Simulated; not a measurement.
# MoS2: a line through an energy map, part 2 of 2

Aim: follow the energy of MoS2 (P6_3/mmc, No. 194; 6 atoms in the cell) along one coordinate, amplitude of mode 16 (430 cm⁻¹), with the other held at amplitude of mode 10 (299 cm⁻¹) = −0.069 Å.

DFT LDA+D3(BJ), scalar-relativistic, plane waves, PAW.

### 9 Point (−0.069 Å, 0.04 Å)

Input file input.yaml:

```yaml
crystal:
  lattice:
    - [3.0847526027, 0.0, 0.0]
    - [-1.5423763013, 2.6714741183, 0.0]
    - [0.0, 0.0, 11.4813913446]
  atoms:
    - { symbol: Mo, position: [0.3333333333, 0.6666666667, 0.25] }
    - { symbol: Mo, position: [0.6666666667, 0.3333333333, 0.75] }
    - { symbol: S, position: [0.3204752638, 0.6409505276, 0.6177271831] }
    - { symbol: S, position: [0.6538085971, 0.3076171942, 0.1177271831] }
    - { symbol: S, position: [0.3461914029, 0.6923828058, 0.8822728169] }
    - { symbol: S, position: [0.6795247362, 0.3590494724, 0.3822728169] }
basis:
  ecutwfc: 420
kpoints:
  mp_grid: { grid: [12, 12, 4] }
hamiltonian:
  xc: lda
  pseudopotentials: { kind: paw, paw: { folder: soft_1 } }
  dispersion: d3bj
scf:
  occupations: { method: gaussian, width: 0.05 }
output:
  forces: true
  stress: true
  eigenvalues: true
```

Started as:

```console
dft run input.yaml --threads 2 --pin off --max-ram 4096MiB --backend cpu --events-out ev --progress --plain --runs-dir out
```

Log, shortened:

```text
Warning: <dir> the record states the generating functional pbe (its physics header spells it `PBE`), which answers neither for hamiltonian.xc's functional nor for the lda family's — results may be inconsistent (PPs are generated against a specific XC)
[...]
Warning: the engine holds no damping parameters fitted to this dispersion correction and functional, so the run takes those fitted to pbe (hamiltonian.dispersion, under Limitations)
Warning: RAYON_NUM_THREADS=2 ignored (pool sized by the plan → 2); use --threads N
[...]
Pseudopotentials: kind: paw
Pseudopotential: Mo, paw, valence charge 14, recommended cutoff 420 eV (normal), <dir>
Pseudopotential: S, paw, valence charge 6, recommended cutoff 420 eV (normal), <dir>
Functional definition: SPW92
[...]
Crystal: 6 atoms, lattice volume = 94.616 Å³
Basis set: ecut = 420 eV, 1863 PW (Γ)
Bands: 32, of which v1, the nominal top of the filled ones, is band 26 counted from 1 (25 counted from 0)
Symmetry: 4 space group operations
Space group: C2/m (ITA 12), of the structure as read, at distance tolerance 4.6e-5 Å
k-points: 164 of 576
[...]
SCF iter   1: F=—  HF=-13174.136143 eV  |F-HF|=—  |Δ(HF+E_count)|=         —  Δρ=6.28e-2  dr2=4.73e0  ethr=3.10e-3  ⟨swp⟩=9.2  Hψ=29030  notcnv=0
[...]
SCF iter   8: F=-13172.442403 eV  HF=-13172.442403 eV  |F-HF|=9.75e-10  |Δ(HF+E_count)|=   3.19e-9  Δρ=2.18e-6  dr2=4.65e-9  ethr=1.92e-10  ⟨swp⟩=10.8  Hψ=24678  notcnv=0
[...]
SCF converged after 8 iterations
Free energy (F): -13172.442403 eV
[...]
E sigma→0 (E₀):  -13172.442403 eV
Fermi energy:    13.379469 eV
[...]
--- Forces (eV/Å), atoms counted from 1 ---
  atom   1  Mo    -0.00000000    -0.08810466     0.00736631
  atom   2  Mo     0.00000000     0.08810466    -0.00736631
  atom   3  S      0.00000000     0.74689597    -0.97200112
  atom   4  S      0.00000000     0.84161462    -0.97875913
  atom   5  S     -0.00000000    -0.84161462     0.97875913
  atom   6  S     -0.00000000    -0.74689597     0.97200112
[...]
--- Stress (GPa, compression-positive) ---
        3.492953      -0.000000      -0.000000
       -0.000000       3.454932      -7.500293
       -0.000000      -7.500292       8.706198
  P = ⅓ Tr σ = 5.2180 GPa (52.180 kbar)
--- Band table (eV; the first three rows and the last of 164) ---
[...]
```

Wall time 27 s (2 threads of Arm Neoverse N1, shared host); peak memory 0.58 GiB.

On the map this point reads 181 meV.

### 10 Point (−0.069 Å, 0.06 Å)

Input file input.yaml:

```yaml
crystal:
  lattice:
    - [3.0847526027, 0.0, 0.0]
    - [-1.5423763013, 2.6714741183, 0.0]
    - [0.0, 0.0, 11.4813913446]
  atoms:
    - { symbol: Mo, position: [0.3333333333, 0.6666666667, 0.25] }
    - { symbol: Mo, position: [0.6666666667, 0.3333333333, 0.75] }
    - { symbol: S, position: [0.3204752638, 0.6409505276, 0.6194691323] }
    - { symbol: S, position: [0.6538085971, 0.3076171942, 0.1194691323] }
    - { symbol: S, position: [0.3461914029, 0.6923828058, 0.8805308677] }
    - { symbol: S, position: [0.6795247362, 0.3590494724, 0.3805308677] }
basis:
  ecutwfc: 420
kpoints:
  mp_grid: { grid: [12, 12, 4] }
hamiltonian:
  xc: lda
  pseudopotentials: { kind: paw, paw: { folder: soft_1 } }
  dispersion: d3bj
scf:
  occupations: { method: gaussian, width: 0.05 }
output:
  forces: true
  stress: true
  eigenvalues: true
```

Started as:

```console
dft run input.yaml --threads 2 --pin off --max-ram 4096MiB --backend cpu --events-out ev --progress --plain --runs-dir out
```

Log, shortened:

```text
Warning: <dir> the record states the generating functional pbe (its physics header spells it `PBE`), which answers neither for hamiltonian.xc's functional nor for the lda family's — results may be inconsistent (PPs are generated against a specific XC)
[...]
Warning: the engine holds no damping parameters fitted to this dispersion correction and functional, so the run takes those fitted to pbe (hamiltonian.dispersion, under Limitations)
Warning: RAYON_NUM_THREADS=2 ignored (pool sized by the plan → 2); use --threads N
[...]
[... 4 set-up lines as earlier in the session ...]
[...]
Crystal: 6 atoms, lattice volume = 94.616 Å³
Basis set: ecut = 420 eV, 1863 PW (Γ)
Bands: 32, of which v1, the nominal top of the filled ones, is band 26 counted from 1 (25 counted from 0)
[... 2 set-up lines as earlier in the session ...]
k-points: 164 of 576
[...]
SCF iter   1: F=—  HF=-13174.032324 eV  |F-HF|=—  |Δ(HF+E_count)|=         —  Δρ=6.31e-2  dr2=4.72e0  ethr=3.10e-3  ⟨swp⟩=9.3  Hψ=29215  notcnv=0
[...]
SCF iter   8: F=-13172.344906 eV  HF=-13172.344906 eV  |F-HF|=7.71e-10  |Δ(HF+E_count)|=   1.39e-8  Δρ=2.13e-6  dr2=4.43e-9  ethr=1.92e-10  ⟨swp⟩=12.9  Hψ=26337  notcnv=0
[...]
SCF converged after 8 iterations
Free energy (F): -13172.344906 eV
[...]
E sigma→0 (E₀):  -13172.344906 eV
Fermi energy:    13.434380 eV
[...]
--- Forces (eV/Å), atoms counted from 1 ---
  atom   1  Mo    -0.00000000    -0.09513106     0.00788139
  atom   2  Mo     0.00000000     0.09513106    -0.00788139
  atom   3  S      0.00000000     0.78206638    -1.46204308
  atom   4  S      0.00000000     0.88327635    -1.46933376
  atom   5  S     -0.00000000    -0.88327635     1.46933376
  atom   6  S     -0.00000000    -0.78206638     1.46204308
[...]
--- Stress (GPa, compression-positive) ---
        5.303275      -0.000000      -0.000000
       -0.000000       5.260767      -7.841229
       -0.000000      -7.841229      12.940285
  P = ⅓ Tr σ = 7.8348 GPa (78.348 kbar)
--- Band table (eV; the first three rows and the last of 164) ---
[...]
```

It took 28 s on 2 threads of Arm Neoverse N1, shared host; peak memory 0.58 GiB.

Energy on the map's scale: 278 meV.

### 11 Results

What follows sums up all 2 parts.

| amplitude of mode 16 (430 cm⁻¹), largest displacement (Å) | step | energy (meV) | slope (meV per Å) | pressure (GPa) | band gap on the k-mesh (eV) | largest force on an atom (eV/Å) |
| --- | --- | --- | --- | --- | --- | --- |
| −0.06 | 3 | 236 | −4667 | −6.0 | 0.292 | 1.34 |
| −0.04 | 4 | 158 | −3109 | −4.0 | 0.323 | 1.04 |
| −0.02 | 5 | 112 | −1476 | −1.9 | 0.351 | 0.81 |
| 0.00 | 6 | 99 | 235 | 0.4 | 0.377 | 0.77 |
| 0.02 | 8 | 122 | 2027 | 2.7 | 0.400 | 0.95 |
| 0.04 | 9 | 181 | 3902 | 5.2 | 0.421 | 1.29 |
| 0.06 | 10 | 278 | 5863 | 7.8 | 0.439 | 1.71 |

Energies count from the relaxed high-symmetry cell. Slopes come from the forces (and the stress, where the cell changes), not from differences of energies.

| run | outcome |
| --- | --- |
| step 7, run with xc rpbe, mixing.algorithm anderson, mixing.beta 0.2, mixing.ndim 16, ecutwfc left out (against step 6) | converged; the pressure goes from 0.4 to -7.1 GPa; the gap on the mesh goes from 0.38 to 0.48 eV |

In words: Of the points computed the energy is lowest at 0.00 Å, 99 meV from the zero. A fit to energies and slopes at the lowest point and its two neighbours puts the minimum at −0.003 Å, with a curvature of about 87000 meV per Å². The well is lopsided: two grid steps out, the energy rises by 59 meV towards smaller values and 82 meV towards larger ones. The highest point computed, at 0.06 Å, lies 179 meV above the lowest. This is one cut through a surface in two coordinates; the map's lowest point lies off it.

These are semilocal Kohn-Sham gaps, which aren't the measured quantity. Such gaps usually fall short of the measured ones.
